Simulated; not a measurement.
# CH6AlNSi: one molecule under many settings

Aim: run CH6AlNSi under a spread of inputs, and see what each costs and gives.

The runs use an electronic-structure code, Gaussian basis; the settings change from run to run.

**1. The geometry**

An earlier PBE0-D4 in a triple-zeta def2 set relaxation fixed the geometry.

10 atoms, charge 0, spin multiplicity 1.

Atoms are counted from 1 here; the program's logs count them from 0.

Bond lengths: Al1–C2 1.923 Å, Al1–H5 1.590 Å, Al1–H6 1.586 Å, C2–N3 1.511 Å, C2–Si4 1.862 Å, C2–H7 1.095 Å, N3–Si4 1.724 Å, N3–H8 1.012 Å, Si4–H9 1.478 Å, Si4–H10 1.479 Å. Angles: C2–Al1–H5 117.8°, C2–Al1–H6 120.1°, H5–Al1–H6 121.7°, Al1–C2–N3 120.9°, Al1–C2–Si4 114.6°, Al1–C2–H7 119.9°, N3–C2–Si4 60.4°, N3–C2–H7 115.8°, Si4–C2–H7 109.0°, C2–N3–Si4 69.9°, C2–N3–H8 113.5°, Si4–N3–H8 119.9°, C2–Si4–N3 49.7°, C2–Si4–H9 124.1°, C2–Si4–H10 117.3°, N3–Si4–H9 116.6°, N3–Si4–H10 120.6°, H9–Si4–H10 113.9°.

**2. r2SCAN50/def2-mTZVP**

Set apart from the defaults: atoms shaken by 0.08 Å, D4 dispersion, high accuracy, the search for lower states set to off.

Input file in.yaml:

```yaml
crystal:
  periodic: [false, false, false]
  atoms:
    - {symbol: Al, position_ang: [-1.499215, 0.820726, -0.602986]}
    - {symbol: C, position_ang: [-0.205186, -0.325439, -0.497580]}
    - {symbol: N, position_ang: [0.057303, -1.258633, 0.927637]}
    - {symbol: Si, position_ang: [1.176642, 0.160876, 0.573003]}
    - {symbol: H, position_ang: [-1.888900, 1.529240, -2.308968]}
    - {symbol: H, position_ang: [-2.385660, 1.126629, 0.553742]}
    - {symbol: H, position_ang: [0.426252, -1.038095, -1.368327]}
    - {symbol: H, position_ang: [0.282354, -2.171015, 0.766753]}
    - {symbol: H, position_ang: [1.285892, 1.333922, 1.600523]}
    - {symbol: H, position_ang: [2.694179, -0.167436, 0.393535]}
basis:
  gaussian: {orbitals: def2-mTZVP}
hamiltonian: {xc: {name: r2SCAN50}, dispersion: d4}
accuracy: high
scf: {lower_state_search: off}
```

Launch:

```console
dft run in.yaml --threads 2 --pin off --events-out ev --progress --plain --max-ram 4352MiB
```

The log of the run:

```text
Functional definition: r2SCAN50
  name "r2SCAN50"
  cite "Bursch, Neugebauer, Ehlert & Grimme, J. Chem. Phys. 156, 134105 (2022) doi:10.1063/5.0086040"
  cite "Furness, Kaplan, Ning, Perdew & Sun, J. Phys. Chem. Lett. 11, 8208 (2020) doi:10.1021/acs.jpclett.0c02405"
  cite "Furness, Kaplan, Ning, Perdew & Sun, J. Phys. Chem. Lett. 11, 9248 (2020) doi:10.1021/acs.jpclett.0c03077"
  parent r2scan
  parameter a = 0.5
  parameter k0 = 0.174
  parameter k1 = 0.065
  parameter a1 = 4.9479
  exchange = (1 - a)*r2scan_x(k0 = k0, k1 = k1, a1 = a1) + a*exact_x
  correlation = r2scan_c
these checks for a lower state are left out or cut short: stability, starts, cluster_reference, orbital_swaps, neighbouring_geometries, increment
2123 factors; integrals over basis functions are off by at most 3.5e-9 eV
mean field evaluation 1: about -17086.2437 eV, gradient 4.9e1 eV
mean field evaluation 2: about -17082.4138 eV, gradient 6.2e1 eV
mean field evaluation 4: about -17091.6993 eV, gradient 4.3e0 eV
mean field evaluation 8: about -17091.8127 eV, gradient 9.5e-2 eV
mean field evaluation 16: about -17091.8127 eV, gradient 4.1e-5 eV
mean field -17091.81271219 eV, -628.1125319263 hartree, gradient 1.1e-8 eV, S^2 0.000000; 0 other end points of the search recorded, 0 dependent functions left out
reference -17091.81271284 eV, -628.1125319500 hartree; 23, 23 occupied and 77, 77 virtual orbitals, 2123 factors
Total energy: -17091.88312541 eV, -628.1151195642 hartree
Checks for a lower state left out: stability, starts, cluster_reference, orbital_swaps, neighbouring_geometries, increment
```

Wall time 7.5 s (2 threads of Arm Neoverse V2, shared host).

**3. CAM-B3LYP/aug-cc-pVTZ**

This run has charge -1, multiplicity 2, D3(BJ) with three-body dispersion.

Input file in.yaml:

```yaml
crystal:
  periodic: [false, false, false]
  atoms:
    - {symbol: Al, position_ang: [-1.552579, 0.771761, -0.704310]}
    - {symbol: C, position_ang: [-0.094761, -0.462241, -0.482453]}
    - {symbol: N, position_ang: [0.119112, -1.184263, 0.827390]}
    - {symbol: Si, position_ang: [1.239636, 0.117574, 0.678844]}
    - {symbol: H, position_ang: [-1.727638, 1.463335, -2.125059]}
    - {symbol: H, position_ang: [-2.431573, 1.198154, 0.544963]}
    - {symbol: H, position_ang: [0.371371, -0.919562, -1.360999]}
    - {symbol: H, position_ang: [0.436653, -2.138311, 0.714993]}
    - {symbol: H, position_ang: [1.081197, 1.239574, 1.627125]}
    - {symbol: H, position_ang: [2.641579, -0.137220, 0.282406]}
basis:
  gaussian: {orbitals: aug-cc-pVTZ}
total_charge: -1
magnetization: {spin_polarized: true, initial_magnetization: 1}
hamiltonian: {xc: {name: CAM-B3LYP}, dispersion: d3bjatm}
output: {forces: true}
```

Same command.

The log of the run:

```text
Functional definition: CAM-B3LYP
  name "CAM-B3LYP"
  cite "Yanai, Tew & Handy, Chem. Phys. Lett. 393, 51 (2004) doi:10.1016/j.cplett.2004.06.011"
  cite "Iikura, Tsuneda, Yanai & Hirao, J. Chem. Phys. 115, 3540 (2001) doi:10.1063/1.1383587"
  cite "Becke, Phys. Rev. A 38, 3098 (1988) doi:10.1103/PhysRevA.38.3098"
  cite "Lee, Yang & Parr, Phys. Rev. B 37, 785 (1988) doi:10.1103/PhysRevB.37.785"
  cite "Vosko, Wilk & Nusair, Can. J. Phys. 58, 1200 (1980) doi:10.1139/p80-159"
  parameter alpha = 0.19
  parameter beta = 0.46
  parameter omega = 0.33/bohr
  parameter ac = 0.81
  # Exact exchange under (alpha + beta erf(omega r))/r, Becke's under what is left of 1/r.
  exchange = (1 - alpha - beta)*b88_x + beta*b88_x_sr(omega) + alpha*exact_x + beta*exact_x_lr(omega)
  correlation = (1 - ac)*vwn5_c + ac*lyp_c
1487 factors; their error is unknown
618 factors; integrals over basis functions are off by at most 3.4e-5 eV
mean field evaluation 1: about -17094.2975 eV, gradient 2.7e1 eV
mean field evaluation 2: about -17091.4569 eV, gradient 3.7e1 eV
mean field evaluation 4: about -17097.9775 eV, gradient 1.5e0 eV
mean field evaluation 8: about -17098.0030 eV, gradient 1.3e-1 eV
mean field evaluation 16: about -17098.0370 eV, gradient 8.0e-3 eV
mean field evaluation 32: about -17098.0370 eV, gradient 4.6e-5 eV
mean field -17098.03700332 eV, -628.3412704062 hartree, gradient 1.9e-6 eV, S^2 0.752127; 8 other end points of the search recorded, 0 dependent functions left out
the calculation of the forces begins
reference -17098.03714292 eV, -628.3412755363 hartree; 24, 23 occupied and 306, 307 virtual orbitals, 1487 factors
Total energy: -17098.21842400 eV, -628.3479374932 hartree
Atom 0 at    -1.552579     0.771761    -0.704310 Å, force    -0.967953    -0.062769    -0.295739 eV/Å
Atom 1 at    -0.094761    -0.462241    -0.482453 Å, force     0.773060     0.366138     0.091336 eV/Å
Atom 2 at     0.119112    -1.184263     0.827390 Å, force    -0.016640    -0.573272     0.105061 eV/Å
Atom 3 at     1.239636     0.117574     0.678844 Å, force    -0.048615     0.195184    -0.311606 eV/Å
Atom 4 at    -1.727638     1.463335    -2.125059 Å, force     0.118558     0.098091    -0.035083 eV/Å
Atom 5 at    -2.431573     1.198154     0.544963 Å, force     0.095037     0.102757     0.097726 eV/Å
Atom 6 at     0.371371    -0.919562    -1.360999 Å, force    -0.126198    -0.051665     0.156303 eV/Å
Atom 7 at     0.436653    -2.138311     0.714993 Å, force    -0.076464     0.061253     0.046830 eV/Å
Atom 8 at     1.081197     1.239574     1.627125 Å, force     0.098505    -0.071647    -0.012869 eV/Å
Atom 9 at     2.641579    -0.137220     0.282406 Å, force     0.150711    -0.064069     0.158040 eV/Å
Dipole moment:     1.832164    -0.530462     0.625203 e Å
```

Wall time 3.8 min (2 threads of Arm Neoverse V2, shared host); peak memory 1.5 GiB.

Largest force 1.014 eV/Å, ⟨S²⟩ 0.752.

**4. revPBE/def2-SVPD**

This run has density fitting with cc-pVTZ-jkfit, finite nuclei, high accuracy.

Edit in.yaml of step 3 so:

```diff
@@ -14,6 +14,5 @@
 basis:
-  gaussian: {orbitals: aug-cc-pVTZ}
-total_charge: -1
-magnetization: {spin_polarized: true, initial_magnetization: 1}
-hamiltonian: {xc: {name: CAM-B3LYP}, dispersion: d3bjatm}
+  gaussian: {orbitals: def2-SVPD, fitting: {mean_field: cc-pVTZ-jkfit}, nuclear_model: gaussian}
+hamiltonian: {xc: {name: revPBE}}
+accuracy: high
 output: {forces: true}
```

Launched as before.

The log of the run:

```text
Functional definition: revPBE
  name "revPBE"
  cite "Zhang & Yang, Phys. Rev. Lett. 80, 890 (1998) doi:10.1103/PhysRevLett.80.890"
  cite "Perdew, Burke & Ernzerhof, Phys. Rev. Lett. 77, 3865 (1996) doi:10.1103/PhysRevLett.77.3865"
  parameter kappa = 1.245
  parameter beta = 0.06672455060314922
  exchange = pbe_x(kappa = kappa, mu = beta*pi^2/3)
  correlation = pbe_c(beta = beta)
580 factors; integrals over basis functions are off by at most 1.5e-1 eV
mean field evaluation 1: about -17076.1720 eV, gradient 6.7e1 eV
mean field evaluation 2: about -16977.7811 eV, gradient 1.7e2 eV
mean field evaluation 4: about -17086.4921 eV, gradient 2.2e1 eV
mean field evaluation 8: about -17087.5532 eV, gradient 1.9e-1 eV
mean field evaluation 16: about -17087.5533 eV, gradient 6.9e-6 eV
mean field -17087.55328329 eV, -627.9560008014 hartree, gradient 6.3e-8 eV, S^2 0.000000; 0 other end points of the search recorded, 0 dependent functions left out
the calculation of the forces begins
reference -17087.55329021 eV, -627.9560010557 hartree; 23, 23 occupied and 113, 113 virtual orbitals, 580 factors
Total energy: -17087.55329021 eV, -627.9560010557 hartree
Atom 0 at    -1.552579     0.771761    -0.704310 Å, force    -0.248061     0.182853    -0.066863 eV/Å
Atom 1 at    -0.094761    -0.462241    -0.482453 Å, force    -0.351033    -0.081918    -0.083851 eV/Å
Atom 2 at     0.119112    -1.184263     0.827390 Å, force    -0.759827    -0.434350     0.334103 eV/Å
Atom 3 at     1.239636     0.117574     0.678844 Å, force     0.875355     0.828276     0.213462 eV/Å
Atom 4 at    -1.727638     1.463335    -2.125059 Å, force    -0.029194     0.095015    -0.179295 eV/Å
Atom 5 at    -2.431573     1.198154     0.544963 Å, force    -0.121980     0.056501     0.152381 eV/Å
Atom 6 at     0.371371    -0.919562    -1.360999 Å, force     0.218752    -0.251834    -0.487128 eV/Å
Atom 7 at     0.436653    -2.138311     0.714993 Å, force     0.155322    -0.578630     0.006431 eV/Å
Atom 8 at     1.081197     1.239574     1.627125 Å, force    -0.040395     0.241877     0.212808 eV/Å
Atom 9 at     2.641579    -0.137220     0.282406 Å, force     0.301060    -0.057790    -0.102050 eV/Å
Dipole moment:     0.349791    -0.201122    -0.077887 e Å
```

Run time: 4.8 s. Hardware: 2 threads of Arm Neoverse V2, shared host.

Largest force 1.224 eV/Å, dipole 1.97 D.

**5. SPW92/pcseg-2**

Set apart from the defaults: coordinates scaled by 1.12, high accuracy.

Input file in.yaml:

```yaml
crystal:
  periodic: [false, false, false]
  atoms:
    - {symbol: Al, position_ang: [-1.738888, 0.864372, -0.788827]}
    - {symbol: C, position_ang: [-0.106132, -0.517710, -0.540347]}
    - {symbol: N, position_ang: [0.133406, -1.326374, 0.926677]}
    - {symbol: Si, position_ang: [1.388393, 0.131683, 0.760305]}
    - {symbol: H, position_ang: [-1.934954, 1.638935, -2.380066]}
    - {symbol: H, position_ang: [-2.723362, 1.341932, 0.610358]}
    - {symbol: H, position_ang: [0.415936, -1.029910, -1.524318]}
    - {symbol: H, position_ang: [0.489051, -2.394908, 0.800792]}
    - {symbol: H, position_ang: [1.210941, 1.388323, 1.822380]}
    - {symbol: H, position_ang: [2.958569, -0.153686, 0.316295]}
basis:
  gaussian: {orbitals: pcseg-2}
hamiltonian: {xc: {name: SPW92}}
accuracy: high
output: {forces: true}
```

The command is unchanged.

The log of the run:

```text
Functional definition: SPW92
  name "SPW92"
  cite "Dirac, Proc. Camb. Phil. Soc. 26, 376 (1930) doi:10.1017/S0305004100016108"
  cite "Slater, Phys. Rev. 81, 385 (1951) doi:10.1103/PhysRev.81.385"
  cite "Perdew & Wang, Phys. Rev. B 45, 13244 (1992) doi:10.1103/PhysRevB.45.13244"
  exchange = slater_x
  correlation = pw_c
3893 factors; integrals over basis functions are off by at most 2.3e-8 eV
mean field evaluation 1: about -16998.8397 eV, gradient 7.8e1 eV
mean field evaluation 2: about -16819.0145 eV, gradient 2.0e2 eV
mean field evaluation 4: about -17009.6365 eV, gradient 4.3e1 eV
mean field evaluation 8: about -17013.9871 eV, gradient 9.4e-1 eV
mean field evaluation 16: about -17013.9723 eV, gradient 4.3e-4 eV
mean field -17013.97228308 eV, -625.2519489187 hartree, gradient 9.9e-8 eV, S^2 0.000000; 0 other end points of the search recorded, 0 dependent functions left out
the calculation of the forces begins
reference -17013.97228811 eV, -625.2519491035 hartree; 23, 23 occupied and 189, 189 virtual orbitals, 3893 factors
Total energy: -17013.97228811 eV, -625.2519491035 hartree
Atom 0 at    -1.738888     0.864372    -0.788827 Å, force     0.698685    -0.432804     0.263694 eV/Å
Atom 1 at    -0.106132    -0.517710    -0.540347 Å, force     1.531770    -0.231086     1.055951 eV/Å
Atom 2 at     0.133406    -1.326374     0.926677 Å, force     1.796224     0.722583    -2.377515 eV/Å
Atom 3 at     1.388393     0.131683     0.760305 Å, force    -1.645159    -1.736845    -0.653109 eV/Å
Atom 4 at    -1.934954     1.638935    -2.380066 Å, force     0.224041    -0.744439     1.467299 eV/Å
Atom 5 at    -2.723362     1.341932     0.610358 Å, force     0.945170    -0.456507    -1.305496 eV/Å
Atom 6 at     0.415936    -1.029910    -1.524318 Å, force    -1.131728     1.102813     2.249727 eV/Å
Atom 7 at     0.489051    -2.394908     0.800792 Å, force    -0.682393     3.039637     0.009104 eV/Å
Atom 8 at     1.210941     1.388323     1.822380 Å, force     0.155728    -1.602694    -1.247510 eV/Å
Atom 9 at     2.958569    -0.153686     0.316295 Å, force    -1.892337     0.339341     0.537855 eV/Å
Dipole moment:     0.328963    -0.081540    -0.133855 e Å
```

Run time: 17 s. Hardware: 2 threads of Arm Neoverse V2, shared host; peak memory 1.1 GiB.

Largest force 3.115 eV/Å, dipole 1.75 D.

**6. PBE0/x2c-TZVPPall**

Options: a grid of angular degree 11, D3(BJ) dispersion.

Input file in.yaml:

```yaml
crystal:
  periodic: [false, false, false]
  atoms:
    - {symbol: Al, position_ang: [-1.552579, 0.771761, -0.704310]}
    - {symbol: C, position_ang: [-0.094761, -0.462241, -0.482453]}
    - {symbol: N, position_ang: [0.119112, -1.184263, 0.827390]}
    - {symbol: Si, position_ang: [1.239636, 0.117574, 0.678844]}
    - {symbol: H, position_ang: [-1.727638, 1.463335, -2.125059]}
    - {symbol: H, position_ang: [-2.431573, 1.198154, 0.544963]}
    - {symbol: H, position_ang: [0.371371, -0.919562, -1.360999]}
    - {symbol: H, position_ang: [0.436653, -2.138311, 0.714993]}
    - {symbol: H, position_ang: [1.081197, 1.239574, 1.627125]}
    - {symbol: H, position_ang: [2.641579, -0.137220, 0.282406]}
basis:
  gaussian: {orbitals: x2c-TZVPPall, final_grid: {core_spheres: 5, valence_spheres: 4, degree: 11}}
hamiltonian: {xc: {name: PBE0}, dispersion: d3bj}
```

Same command.

The log of the run:

```text
Functional definition: PBE0
  name "PBE0"
  cite "Adamo & Barone, J. Chem. Phys. 110, 6158 (1999) doi:10.1063/1.478522"
  cite "Perdew, Burke & Ernzerhof, Phys. Rev. Lett. 77, 3865 (1996) doi:10.1103/PhysRevLett.77.3865"
  parent pbe
  parameter a = 0.25
  parameter kappa = 0.804
  parameter beta = 0.06672455060314922
  exchange = (1 - a)*pbe_x(kappa = kappa, mu = beta*pi^2/3) + a*exact_x
  correlation = pbe_c(beta = beta)
1277 factors; their error is unknown
mean field evaluation 1: about -17109.8369 eV, gradient 6.5e1 eV
mean field evaluation 2: about -17081.2236 eV, gradient 1.2e2 eV
mean field evaluation 4: about -17119.1655 eV, gradient 9.1e0 eV
mean field evaluation 8: about -17119.3268 eV, gradient 8.7e-1 eV
mean field evaluation 16: about -17119.3604 eV, gradient 1.5e-4 eV
mean field -17119.36039928 eV, -629.1248907544 hartree, gradient 6.0e-5 eV, S^2 0.000000; 0 other end points of the search recorded, 0 dependent functions left out
reference -17119.36043847 eV, -629.1248921944 hartree; 23, 23 occupied and 207, 207 virtual orbitals, 1277 factors
Total energy: -17119.54797084 eV, -629.1317838818 hartree
Relativity: scalar
```

Wall time 2.6 s (2 threads of Arm Neoverse V2, shared host); peak memory 0.39 GiB.

**7. CAM-B3LYP/6-31++G****

Options: density fitting with def2-universal-jkfit.

Edit in.yaml of step 6 so:

```diff
@@ -14,3 +14,3 @@
 basis:
-  gaussian: {orbitals: x2c-TZVPPall, final_grid: {core_spheres: 5, valence_spheres: 4, degree: 11}}
-hamiltonian: {xc: {name: PBE0}, dispersion: d3bj}
+  gaussian: {orbitals: "6-31++G**", fitting: {mean_field: def2-universal-jkfit}}
+hamiltonian: {xc: {name: CAM-B3LYP}}
```

Same command.

The log of the run:

```text
Functional definition: CAM-B3LYP
  name "CAM-B3LYP"
  cite "Yanai, Tew & Handy, Chem. Phys. Lett. 393, 51 (2004) doi:10.1016/j.cplett.2004.06.011"
  cite "Iikura, Tsuneda, Yanai & Hirao, J. Chem. Phys. 115, 3540 (2001) doi:10.1063/1.1383587"
  cite "Becke, Phys. Rev. A 38, 3098 (1988) doi:10.1103/PhysRevA.38.3098"
  cite "Lee, Yang & Parr, Phys. Rev. B 37, 785 (1988) doi:10.1103/PhysRevB.37.785"
  cite "Vosko, Wilk & Nusair, Can. J. Phys. 58, 1200 (1980) doi:10.1139/p80-159"
  parameter alpha = 0.19
  parameter beta = 0.46
  parameter omega = 0.33/bohr
  parameter ac = 0.81
  # Exact exchange under (alpha + beta erf(omega r))/r, Becke's under what is left of 1/r.
  exchange = (1 - alpha - beta)*b88_x + beta*b88_x_sr(omega) + alpha*exact_x + beta*exact_x_lr(omega)
  correlation = (1 - ac)*vwn5_c + ac*lyp_c
516 factors; integrals over basis functions are off by at most 3.7e-1 eV
516 factors; integrals over basis functions are off by at most 6.1e-5 eV
mean field evaluation 1: about -17086.1891 eV, gradient 6.4e1 eV
mean field evaluation 2: about -17073.7472 eV, gradient 9.4e1 eV
mean field evaluation 4: about -17095.7622 eV, gradient 5.3e0 eV
mean field evaluation 8: about -17095.8226 eV, gradient 4.2e-2 eV
mean field -17095.82261034 eV, -628.2598929652 hartree, gradient 2.4e-5 eV, S^2 0.000000; 0 other end points of the search recorded, 0 dependent functions left out
reference -17095.82278523 eV, -628.2598993925 hartree; 23, 23 occupied and 97, 97 virtual orbitals, 516 factors
Total energy: -17095.82278523 eV, -628.2598993925 hartree
```

It took 2.1 s on 2 threads of Arm Neoverse V2, shared host.

**8. B97M-V/aug-cc-pVTZ**

Set apart from the defaults: charge -1, multiplicity 2, atoms shaken by 0.03 Å, density fitting with def2-universal-jkfit, relativity set to none.

Input file in.yaml:

```yaml
crystal:
  periodic: [false, false, false]
  atoms:
    - {symbol: Al, position_ang: [-1.542487, 0.850709, -0.749879]}
    - {symbol: C, position_ang: [-0.112509, -0.518590, -0.455365]}
    - {symbol: N, position_ang: [0.129244, -1.199450, 0.816314]}
    - {symbol: Si, position_ang: [1.235522, 0.110225, 0.629745]}
    - {symbol: H, position_ang: [-1.738482, 1.469767, -2.166406]}
    - {symbol: H, position_ang: [-2.367173, 1.194979, 0.557627]}
    - {symbol: H, position_ang: [0.389951, -0.900920, -1.338325]}
    - {symbol: H, position_ang: [0.425660, -2.136322, 0.681554]}
    - {symbol: H, position_ang: [1.041026, 1.288566, 1.695962]}
    - {symbol: H, position_ang: [2.668460, -0.092564, 0.281506]}
basis:
  gaussian: {orbitals: aug-cc-pVTZ, fitting: {mean_field: def2-universal-jkfit}}
total_charge: -1
magnetization: {spin_polarized: true, initial_magnetization: 1}
hamiltonian: {xc: {name: B97M-V}, pseudopotentials: {relativity: none}}
```

Launched as before.

The log of the run:

```text
Functional definition: B97M-V
  name "B97M-V"
  cite "Mardirossian & Head-Gordon, J. Chem. Phys. 142, 074111 (2015) doi:10.1063/1.4907719"
  cite "Becke, J. Chem. Phys. 107, 8554 (1997) doi:10.1063/1.475007"
  cite "Vydrov & Van Voorhis, J. Chem. Phys. 133, 244103 (2010) doi:10.1063/1.3521275"
  # Of w^i u^j: cxij and so on, Table III.
  parameter cx00 = 1.000
  parameter cx01 = 1.308
  parameter cx02 = 1.901
  parameter cx10 = 0.416
  parameter cx11 = 3.070
  parameter css00 = 1.000
  parameter css02 = -1.855
  parameter css10 = -5.668
  parameter css32 = -20.497
  parameter css42 = -20.364
  parameter cos00 = 1.000
  parameter cos01 = 1.573
  parameter cos03 = -6.298
  parameter cos10 = 2.535
  parameter cos32 = -6.427
  parameter b = 6.0
  parameter c = 0.01
  gx(w, u) = cx00 + cx01*u + cx02*u^2 + (cx10 + cx11*u)*w
  gss(w, u) = css00 + css02*u^2 + css10*w + (css32*w^3 + css42*w^4)*u^2
  gos(w, u) = cos00 + cos01*u + cos03*u^3 + cos10*w + cos32*w^3*u^2
  exchange = spin_sum(e_x_unif_s*gx(b97_w, b97_u_x))
  correlation = spin_sum(e_c_pw_mod_same_spin*gss(b97_w, b97_u_same))
      + integral(e_c_pw_mod_opposite_spin*gos(b97_w_opposite, b97_u_opposite)) + vv10(b, c)
516 factors; integrals over basis functions are off by at most 1.2e0 eV
mean field evaluation 1: about -17088.8624 eV, gradient 3.5e1 eV
mean field evaluation 2: about -17033.8356 eV, gradient 9.2e1 eV
mean field evaluation 4: about -17095.2755 eV, gradient 6.2e0 eV
mean field evaluation 8: about -17095.5882 eV, gradient 1.9e0 eV
mean field evaluation 16: about -17095.6741 eV, gradient 3.1e-2 eV
mean field evaluation 32: about -17094.9892 eV, gradient 4.7e0 eV
mean field evaluation 64: about -17095.1293 eV, gradient 4.0e0 eV
mean field evaluation 96: about -17095.6145 eV, gradient 1.3e0 eV
mean field -17095.67415015 eV, -628.2544371537 hartree, gradient 1.6e-5 eV, S^2 0.754582; 10 other end points of the search recorded, 0 dependent functions left out
reference -17095.67424632 eV, -628.2544406880 hartree; 24, 23 occupied and 306, 307 virtual orbitals, 516 factors
Total energy: -17095.67424632 eV, -628.2544406880 hartree
```

It took 3.4 min on 2 threads of Arm Neoverse V2, shared host; peak memory 1.4 GiB.

⟨S²⟩ 0.755.

[end of part 1 of 2]
